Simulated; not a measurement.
**An interface of GaSb on HgS**

Program: an electronic-structure code. Level of theory: DFT PBEsol, scalar-relativistic, plane waves, PAW. These are calculated values, not measurements.

### 1 The system as given

The structure is cubic, space group F-43m (No. 216). Conventional cell: a = 5.876 Å, b = 5.876 Å, c = 5.876 Å, α = 90.00°, β = 90.00°, γ = 90.00°. Hg (site symmetry -43m) has 4 S at 2.54 Å as nearest neighbours. Around S (site symmetry -43m) lie 4 Hg at 2.54 Å.

Coordinates:

```cif
data_structure
_symmetry_space_group_name_H-M 'P 1'
_symmetry_Int_Tables_number 1
_cell_length_a 4.1552
_cell_length_b 4.1552
_cell_length_c 4.1552
_cell_angle_alpha 60.000
_cell_angle_beta 60.000
_cell_angle_gamma 60.000
_cell_volume 50.73
loop_
_atom_site_label
_atom_site_type_symbol
_atom_site_fract_x
_atom_site_fract_y
_atom_site_fract_z
_atom_site_occupancy
Hg1 Hg 0.00000 0.00000 0.00000 1
S1 S 0.75000 0.75000 0.75000 1
```

It is the result of an earlier relaxation at this level (volume 25.36 Å³/atom; gap on the mesh: none (metal)).

### 2 The bulk in the cell of the plane

File input.yaml:

```yaml
crystal:
  lattice:
    - [4.1551975516, 0.0, 0.0]
    - [-2.0775987758, 3.5985066374, 0.0]
    - [2.0775987758, -1.1995022125, 3.3927045939]
  atoms:
    - { symbol: Hg, position: [0.0, 0.0, 0.0] }
    - { symbol: S, position: [0.75, 0.25, 0.75] }
basis:
  ecutwfc: 420
kpoints:
  mp_grid: { grid: [9, 9, 10] }
hamiltonian:
  xc: pbesol
scf:
  occupations: { method: gaussian, width: 0.1 }
output:
  forces: true
  stress: true
  eigenvalues: true
```

What time and memory should one allow on 1 thread of an Arm CPU, shared host?

About 15 s, with a peak of 0.47 GiB.
